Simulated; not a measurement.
# NbRh: single points about a listed cell

How do energy, forces, pressure and gap of NbRh change under further strains and shifts, swapped elements, distortions that keep the symmetry, other functionals? Each case is one self-consistent run.

Computed with an electronic-structure code (DFT PBEsol, scalar-relativistic, plane waves, PAW, unless a step's input says otherwise).

1 further run of the same task is left out (set aside as unsound or not needed).

## 1. The system as given

It takes space group Pmma (No. 51, orthorhombic). Conventional cell: a = 4.510 Å, b = 2.813 Å, c = 4.808 Å, α = 90.00°, β = 90.00°, γ = 90.00°. Around Nb (site symmetry mm2) lie 8 Rh at 2.74 to 2.83 Å and 4 Nb at 2.81 to 2.85 Å. Rh (site symmetry mm2) has 8 Nb at 2.74 to 2.83 Å and 4 Rh at 2.80 to 2.81 Å as nearest neighbours.

Coordinates:

```cif
data_structure
_symmetry_space_group_name_H-M 'Pmma'
_symmetry_Int_Tables_number 51
_cell_length_a 4.5100
_cell_length_b 2.8130
_cell_length_c 4.8080
_cell_angle_alpha 90.000
_cell_angle_beta 90.000
_cell_angle_gamma 90.000
_cell_volume 61.00
loop_
_atom_site_label
_atom_site_type_symbol
_atom_site_symmetry_multiplicity
_atom_site_Wyckoff_symbol
_atom_site_fract_x
_atom_site_fract_y
_atom_site_fract_z
_atom_site_occupancy
Nb1 Nb 2 e 0.25000 0.00000 0.18200 1
Rh1 Rh 2 f 0.25000 0.50000 0.67200 1
```

The structure comes from the Crystallography Open Database.

## 2. Another functional, on a distorted cell: LDA

The change: strain xx, yy, zz, yz, xz, xy = -1.6, -1.6, -1.6, +0.0, +0.0, +0.0 %.

Input file input.yaml:

```yaml
crystal:
  lattice:
    - [4.4382459, 0.0, 0.0]
    - [0.0, 2.76824517, 0.0]
    - [0.0, 0.0, 4.73150472]
  atoms:
    - { symbol: Nb, position: [0.25, 0.0, 0.182] }
    - { symbol: Nb, position: [0.75, 0.0, 0.818] }
    - { symbol: Rh, position: [0.25, 0.5, 0.672] }
    - { symbol: Rh, position: [0.75, 0.5, 0.328] }
basis:
  ecutwfc: 420
kpoints:
  mp_grid: { grid: [10, 14, 10] }
hamiltonian:
  xc: lda
scf:
  occupations: { method: gaussian, width: 0.1 }
output:
  forces: true
  stress: true
  eigenvalues: true
  populations: true
```

Run with:

```console
> dft run input.yaml --threads 1 --pin off --max-ram 1331MiB --backend cpu --events-out ev --progress --plain --runs-dir out
```

The program printed (excerpt; [...] marks lines left out):

```text
Warning: RAYON_NUM_THREADS=1 ignored (pool sized by the plan → 1); use --threads N
[...]
Pseudopotentials: kind: paw
Pseudopotential: Nb, paw, valence charge 13, recommended cutoff 420 eV (normal), Nb.paw
Pseudopotential: Rh, paw, valence charge 17, recommended cutoff 420 eV (normal), Rh.paw
Functional definition: SPW92
[...]
Crystal: 4 atoms, lattice volume = 58.132 Å³
Basis set: ecut = 420 eV, 1141 PW (Γ)
Bands: 36, of which v1, the nominal top of the filled ones, is band 30 counted from 1 (29 counted from 0)
Symmetry: 8 space group operations
Space group: Pmma (ITA 51), of the structure as read, at distance tolerance 3.9e-5 Å
k-points: 288 of 1400
[...]
SCF iter   1: F=—  HF=-21443.993106 eV  |F-HF|=—  |Δ(HF+E_count)|=         —  Δρ=9.50e-3  dr2=2.29e-2  ethr=1.77e-3  ⟨swp⟩=5.2  Hψ=34802  notcnv=0
[...]
SCF iter   6: F=-21443.989822 eV  HF=-21443.989822 eV  |F-HF|=1.59e-8  |Δ(HF+E_count)|=   1.36e-7  Δρ=8.99e-6  dr2=3.81e-8  ethr=1.67e-10  ⟨swp⟩=6.5  Hψ=38019  notcnv=0
[...]
SCF converged after 6 iterations
Free energy (F): -21443.989822 eV
[...]
E sigma→0 (E₀):  -21443.979055 eV
Entropy (-TS):   -0.021534 eV (-5.383 meV/atom)
Fermi energy:    21.804153 eV
[...]
--- Forces (eV/Å), atoms counted from 1 ---
  atom   1  Nb     0.00000000     0.00000000     0.35900248
  atom   2  Nb     0.00000000     0.00000000    -0.35900248
  atom   3  Rh     0.00000000     0.00000000     0.76591150
  atom   4  Rh     0.00000000     0.00000000    -0.76591150
[...]
--- Stress (GPa, compression-positive) ---
        8.881396       0.000000       0.000000
        0.000000       5.913332       0.000000
        0.000000       0.000000      13.812425
  P = ⅓ Tr σ = 9.5357 GPa (95.357 kbar)
--- Band table (eV; the first three rows and the last of 288) ---
[...]
--- Löwdin populations: 4 sites ---
  site symbol       q [e]
     0     Nb     12.9980
     1     Nb     12.9980
     2     Rh     16.8630
     3     Rh     16.8630
  spilling = 0.004633 (of n_electrons = 60.000000)
```

Wall time 57 s (1 thread of an Arm CPU, shared host); peak memory 0.61 GiB.

Per atom:

```
atom  Löwdin electrons
 Nb1             13.00
 Nb2             13.00
 Rh3             16.86
 Rh4             16.86
```

The Löwdin counts miss 0.28 of the 60 electrons, which the atomic orbitals do not span, so they are no charges.

## 3. A change within a subgroup

Against the listed cell: strain xx, yy, zz, yz, xz, xy = +3.0, +4.4, +5.3, -4.0, +0.0, +0.0 %; atoms moved by 0.03 Å root mean square, at most 0.03 Å.

Input file input.yaml:

```yaml
crystal:
  lattice:
    - [4.6459765, 0.0, 0.0]
    - [0.0, 2.93716582, -0.11252]
    - [0.0, -0.19232, 5.06335288]
  atoms:
    - { symbol: Nb, position: [0.2500191379, -0.0024707069, 0.1870647846] }
    - { symbol: Nb, position: [0.7500191379, 0.0024707069, 0.8129352154] }
    - { symbol: Rh, position: [0.2499808621, 0.5097074175, 0.6677731287] }
    - { symbol: Rh, position: [0.7499808621, 0.4902925825, 0.3322268713] }
basis:
  ecutwfc: 420
kpoints:
  mp_grid: { grid: [8, 12, 8] }
hamiltonian:
  xc: pbesol
scf:
  occupations: { method: gaussian, width: 0.1 }
output:
  forces: true
  stress: true
  eigenvalues: true
  populations: true
```

Run with:

```console
> dft run input.yaml --threads 1 --pin off --max-ram 1331MiB --backend cpu --events-out ev --progress --plain --runs-dir out
```

The program printed (excerpt; [...] marks lines left out):

```text
Warning: RAYON_NUM_THREADS=1 ignored (pool sized by the plan → 1); use --threads N
[...]
[... 3 set-up lines as earlier in the session ...]
Functional definition: PBEsol
[...]
Crystal: 4 atoms, lattice volume = 68.994 Å³
Basis set: ecut = 420 eV, 1351 PW (Γ), exchange–correlation on 64×40×72 points (8 copies of the dense FFT grid, shifted against one another)
Bands: 36, of which v1, the nominal top of the filled ones, is band 30 counted from 1 (29 counted from 0)
Symmetry: 2 space group operations
Space group: P21 (ITA 4), of the structure as read, at distance tolerance 4.1e-5 Å
k-points: 250 of 768 (time reversal used)
[...]
SCF converged after 6 iterations
Free energy (F): -21669.313863 eV
[...]
E sigma→0 (E₀):  -21669.299443 eV
Entropy (-TS):   -0.028841 eV (-7.210 meV/atom)
Fermi energy:    17.900592 eV
[...]
--- Forces (eV/Å), atoms counted from 1 ---
  atom   1  Nb    -0.00035081    -0.33552586     0.48822760
  atom   2  Nb    -0.00035081     0.33552586    -0.48822760
  atom   3  Rh     0.00035081    -0.03854294     0.73005880
  atom   4  Rh     0.00035081     0.03854294    -0.73005880
[...]
--- Stress (GPa, compression-positive) ---
      -20.321661       0.000000       0.000000
        0.000000     -22.904074       2.877083
        0.000000       2.877080     -19.024215
  P = ⅓ Tr σ = -20.7500 GPa (-207.500 kbar)
--- Band table (eV; the first three rows and the last of 250) ---
[...]
--- Löwdin populations: 4 sites ---
  site symbol       q [e]
     0     Nb     12.9169
     1     Nb     12.9169
     2     Rh     16.9218
     3     Rh     16.9218
  spilling = 0.005375 (of n_electrons = 60.000000)
```

It took 99 s on 1 thread of an Arm CPU, shared host; peak memory 0.64 GiB.

By site:

```
atom  Löwdin electrons
 Nb1             12.92
 Nb2             12.92
 Rh3             16.92
 Rh4             16.92
```

The Löwdin counts miss 0.32 of the 60 electrons, which the atomic orbitals do not span, so they are no charges.

## 4. A distortion that keeps the symmetry

What differs from the listed cell: strain xx, yy, zz, yz, xz, xy = +1.0, +5.1, +8.8, +0.0, +0.0, +0.0 %; atoms moved by 0.15 Å root mean square, at most 0.21 Å.

Input file input.yaml:

```yaml
crystal:
  lattice:
    - [4.5534313, 0.0, 0.0]
    - [0.0, 2.9573069, 0.0]
    - [0.0, 0.0, 5.23095976]
  atoms:
    - { symbol: Nb, position: [0.25, 0.0, 0.1379192487] }
    - { symbol: Nb, position: [0.75, 0.0, 0.8620807513] }
    - { symbol: Rh, position: [0.25, 0.5, 0.6738756837] }
    - { symbol: Rh, position: [0.75, 0.5, 0.3261243163] }
basis:
  ecutwfc: 420
kpoints:
  mp_grid: { grid: [10, 14, 10] }
hamiltonian:
  xc: pbesol
scf:
  occupations: { method: gaussian, width: 0.1 }
output:
  forces: true
  stress: true
  eigenvalues: true
```

Run with:

```console
> dft run input.yaml --threads 1 --pin off --max-ram 1331MiB --backend cpu --events-out ev --progress --plain --runs-dir out
```

The program printed (excerpt; [...] marks lines left out):

```text
Warning: RAYON_NUM_THREADS=1 ignored (pool sized by the plan → 1); use --threads N
[...]
[... 4 set-up lines as earlier in the session ...]
[...]
Crystal: 4 atoms, lattice volume = 70.440 Å³
Basis set: ecut = 420 eV, 1367 PW (Γ), exchange–correlation on 64×40×72 points (8 copies of the dense FFT grid, shifted against one another)
Bands: 36, of which v1, the nominal top of the filled ones, is band 30 counted from 1 (29 counted from 0)
[... 1 set-up line as earlier in the session ...]
Space group: Pmma (ITA 51), of the structure as read, at distance tolerance 4.1e-5 Å
k-points: 288 of 1400
[...]
SCF iter   1: F=—  HF=-21668.648292 eV  |F-HF|=—  |Δ(HF+E_count)|=         —  Δρ=9.53e-3  dr2=3.88e-2  ethr=1.77e-3  ⟨swp⟩=5.0  Hψ=33276  notcnv=0
[...]
SCF iter   6: F=-21668.641411 eV  HF=-21668.641411 eV  |F-HF|=4.58e-8  |Δ(HF+E_count)|=   1.77e-7  Δρ=8.79e-6  dr2=7.89e-8  ethr=1.67e-10  ⟨swp⟩=6.4  Hψ=39239  notcnv=0
[...]
SCF converged after 6 iterations
Free energy (F): -21668.641411 eV
[...]
E sigma→0 (E₀):  -21668.627817 eV
Entropy (-TS):   -0.027187 eV (-6.797 meV/atom)
Fermi energy:    17.351129 eV
[...]
--- Forces (eV/Å), atoms counted from 1 ---
  atom   1  Nb     0.00000000     0.00000000     1.96568558
  atom   2  Nb     0.00000000     0.00000000    -1.96568558
  atom   3  Rh     0.00000000     0.00000000     0.62667621
  atom   4  Rh     0.00000000     0.00000000    -0.62667621
[...]
--- Stress (GPa, compression-positive) ---
      -18.481197       0.000000       0.000000
        0.000000     -24.399347       0.000000
        0.000000       0.000000     -20.734216
  P = ⅓ Tr σ = -21.2049 GPa (-212.049 kbar)
--- Band table (eV; the first three rows and the last of 288) ---
[...]
```

It took 52 s on 1 thread of an Arm CPU, shared host; peak memory 0.7 GiB.

## 5. Substitution of an element, cell strained: Rh → Ag, first probe

Against the listed cell: Ag takes all sites of Rh, and lengths are scaled by 1.006 as a first guess of the size; strain xx, yy, zz, yz, xz, xy = +4.8, +4.8, +4.8, +0.0, +0.0, +0.0 %.

Input file input.yaml:

```yaml
crystal:
  lattice:
    - [4.7550086682, 0.0, 0.0]
    - [0.0, 2.9658180452, 0.0]
    - [0.0, 0.0, 5.0691977111]
  atoms:
    - { symbol: Nb, position: [0.25, 0.0, 0.182] }
    - { symbol: Nb, position: [0.75, 0.0, 0.818] }
    - { symbol: Ag, position: [0.25, 0.5, 0.672] }
    - { symbol: Ag, position: [0.75, 0.5, 0.328] }
basis:
  ecutwfc: 420
kpoints:
  mp_grid: { grid: [4, 6, 4] }
hamiltonian:
  xc: pbesol
scf:
  occupations: { method: gaussian, width: 0.1 }
output:
  forces: true
  stress: true
  eigenvalues: true
```

Run with:

```console
> dft run input.yaml --threads 1 --pin off --max-ram 1331MiB --backend cpu --events-out ev --progress --plain --runs-dir out
```

The program printed (excerpt; [...] marks lines left out):

```text
[...]
SCF converged after 6 iterations
Free energy (F): -24034.095994 eV
[...]
E sigma→0 (E₀):  -24034.085411 eV
Entropy (-TS):   -0.021167 eV (-5.292 meV/atom)
Fermi energy:    17.388266 eV
[...]
--- Forces (eV/Å), atoms counted from 1 ---
  atom   1  Nb     0.00000000     0.00000000    -0.84377930
  atom   2  Nb     0.00000000     0.00000000     0.84377930
  atom   3  Ag     0.00000000     0.00000000    -0.10921407
  atom   4  Ag     0.00000000     0.00000000     0.10921407
[...]
--- Stress (GPa, compression-positive) ---
       -5.706656       0.000000       0.000000
        0.000000     -12.936463       0.000000
        0.000000       0.000000      -4.798825
  P = ⅓ Tr σ = -7.8140 GPa (-78.140 kbar)
--- Band table (eV; the first three rows and the last of 36) ---
[...]
```

Wall time 7.6 s (1 thread of an Arm CPU, shared host); peak memory 0.37 GiB.

## 6. Substitution of an element, cell strained: Rh → Ag

Changes to input.yaml since step 5:

```diff
@@ -13,3 +13,3 @@
 kpoints:
-  mp_grid: { grid: [4, 6, 4] }
+  mp_grid: { grid: [10, 14, 8] }
 hamiltonian:
```

Run with:

```console
> dft run input.yaml --threads 1 --pin off --max-ram 1331MiB --backend cpu --events-out ev --progress --plain --runs-dir out
```

The program printed (excerpt; [...] marks lines left out):

```text
Warning: RAYON_NUM_THREADS=1 ignored (pool sized by the plan → 1); use --threads N
[...]
[... 2 set-up lines as earlier in the session ...]
Pseudopotential: Ag, paw, valence charge 19, recommended cutoff 420 eV (normal), Ag.paw
[... 1 set-up line as earlier in the session ...]
[...]
Crystal: 4 atoms, lattice volume = 71.488 Å³
Basis set: ecut = 420 eV, 1403 PW (Γ), exchange–correlation on 64×40×72 points (8 copies of the dense FFT grid, shifted against one another)
Bands: 39, of which v1, the nominal top of the filled ones, is band 32 counted from 1 (31 counted from 0)
[... 1 set-up line as earlier in the session ...]
Space group: Pmma (ITA 51), of the structure as read, at distance tolerance 4.2e-5 Å
k-points: 240 of 1120
[...]
SCF iter   1: F=—  HF=-24034.096892 eV  |F-HF|=—  |Δ(HF+E_count)|=         —  Δρ=1.05e-2  dr2=6.92e-2  ethr=1.77e-3  ⟨swp⟩=4.9  Hψ=29356  notcnv=0
[...]
SCF iter   6: F=-24034.082178 eV  HF=-24034.082178 eV  |F-HF|=1.42e-8  |Δ(HF+E_count)|=   2.77e-7  Δρ=9.07e-6  dr2=5.19e-8  ethr=1.56e-10  ⟨swp⟩=6.5  Hψ=39858  notcnv=0
[...]
SCF converged after 6 iterations
Free energy (F): -24034.082178 eV
[...]
E sigma→0 (E₀):  -24034.072458 eV
Entropy (-TS):   -0.019440 eV (-4.860 meV/atom)
Fermi energy:    17.404233 eV
[...]
--- Forces (eV/Å), atoms counted from 1 ---
  atom   1  Nb     0.00000000     0.00000000    -0.76271882
  atom   2  Nb     0.00000000     0.00000000     0.76271882
  atom   3  Ag     0.00000000     0.00000000    -0.12754278
  atom   4  Ag     0.00000000     0.00000000     0.12754278
[...]
--- Stress (GPa, compression-positive) ---
       -6.362620       0.000000       0.000000
        0.000000     -11.453367       0.000000
        0.000000       0.000000      -5.308648
  P = ⅓ Tr σ = -7.7082 GPa (-77.082 kbar)
--- Band table (eV; the first three rows and the last of 240) ---
[...]
```

Run time: 49 s. Hardware: 1 thread of an Arm CPU, shared host; peak memory 0.66 GiB.

## 7. All points side by side

| step | case | energy (meV/atom) | pressure (GPa) | largest force (eV/Å) | gap on the mesh (eV) |
| --- | --- | --- | --- | --- | --- |
| 2 | another functional, on a distorted cell: LDA | n/a | 9.5 | 0.77 | 0.00 |
| 3 | a change within a subgroup | +0.0 | -20.7 | 0.73 | 0.00 |
| 4 | a distortion that keeps the symmetry | +167.9* | -21.2 | 1.97 | 0.00 |
| 6 | substitution of an element, cell strained: Rh → Ag | n/a | -7.7 | 0.76 | 0.00 |

Energies are counted from step 3, with the smearing taken to zero; a star marks another k mesh, which can shift energies by itself, so starred rows don't rank against the others. Other atoms or functionals have another zero of energy (n/a). A gap of 0.00 means none on the mesh at this level.

Among the distorted cells of the listed formula and level the largest force, 1.97 eV/Å, comes in step 4, shared by 2 atoms. The distorted cells of the listed formula and level show no gap on the mesh.
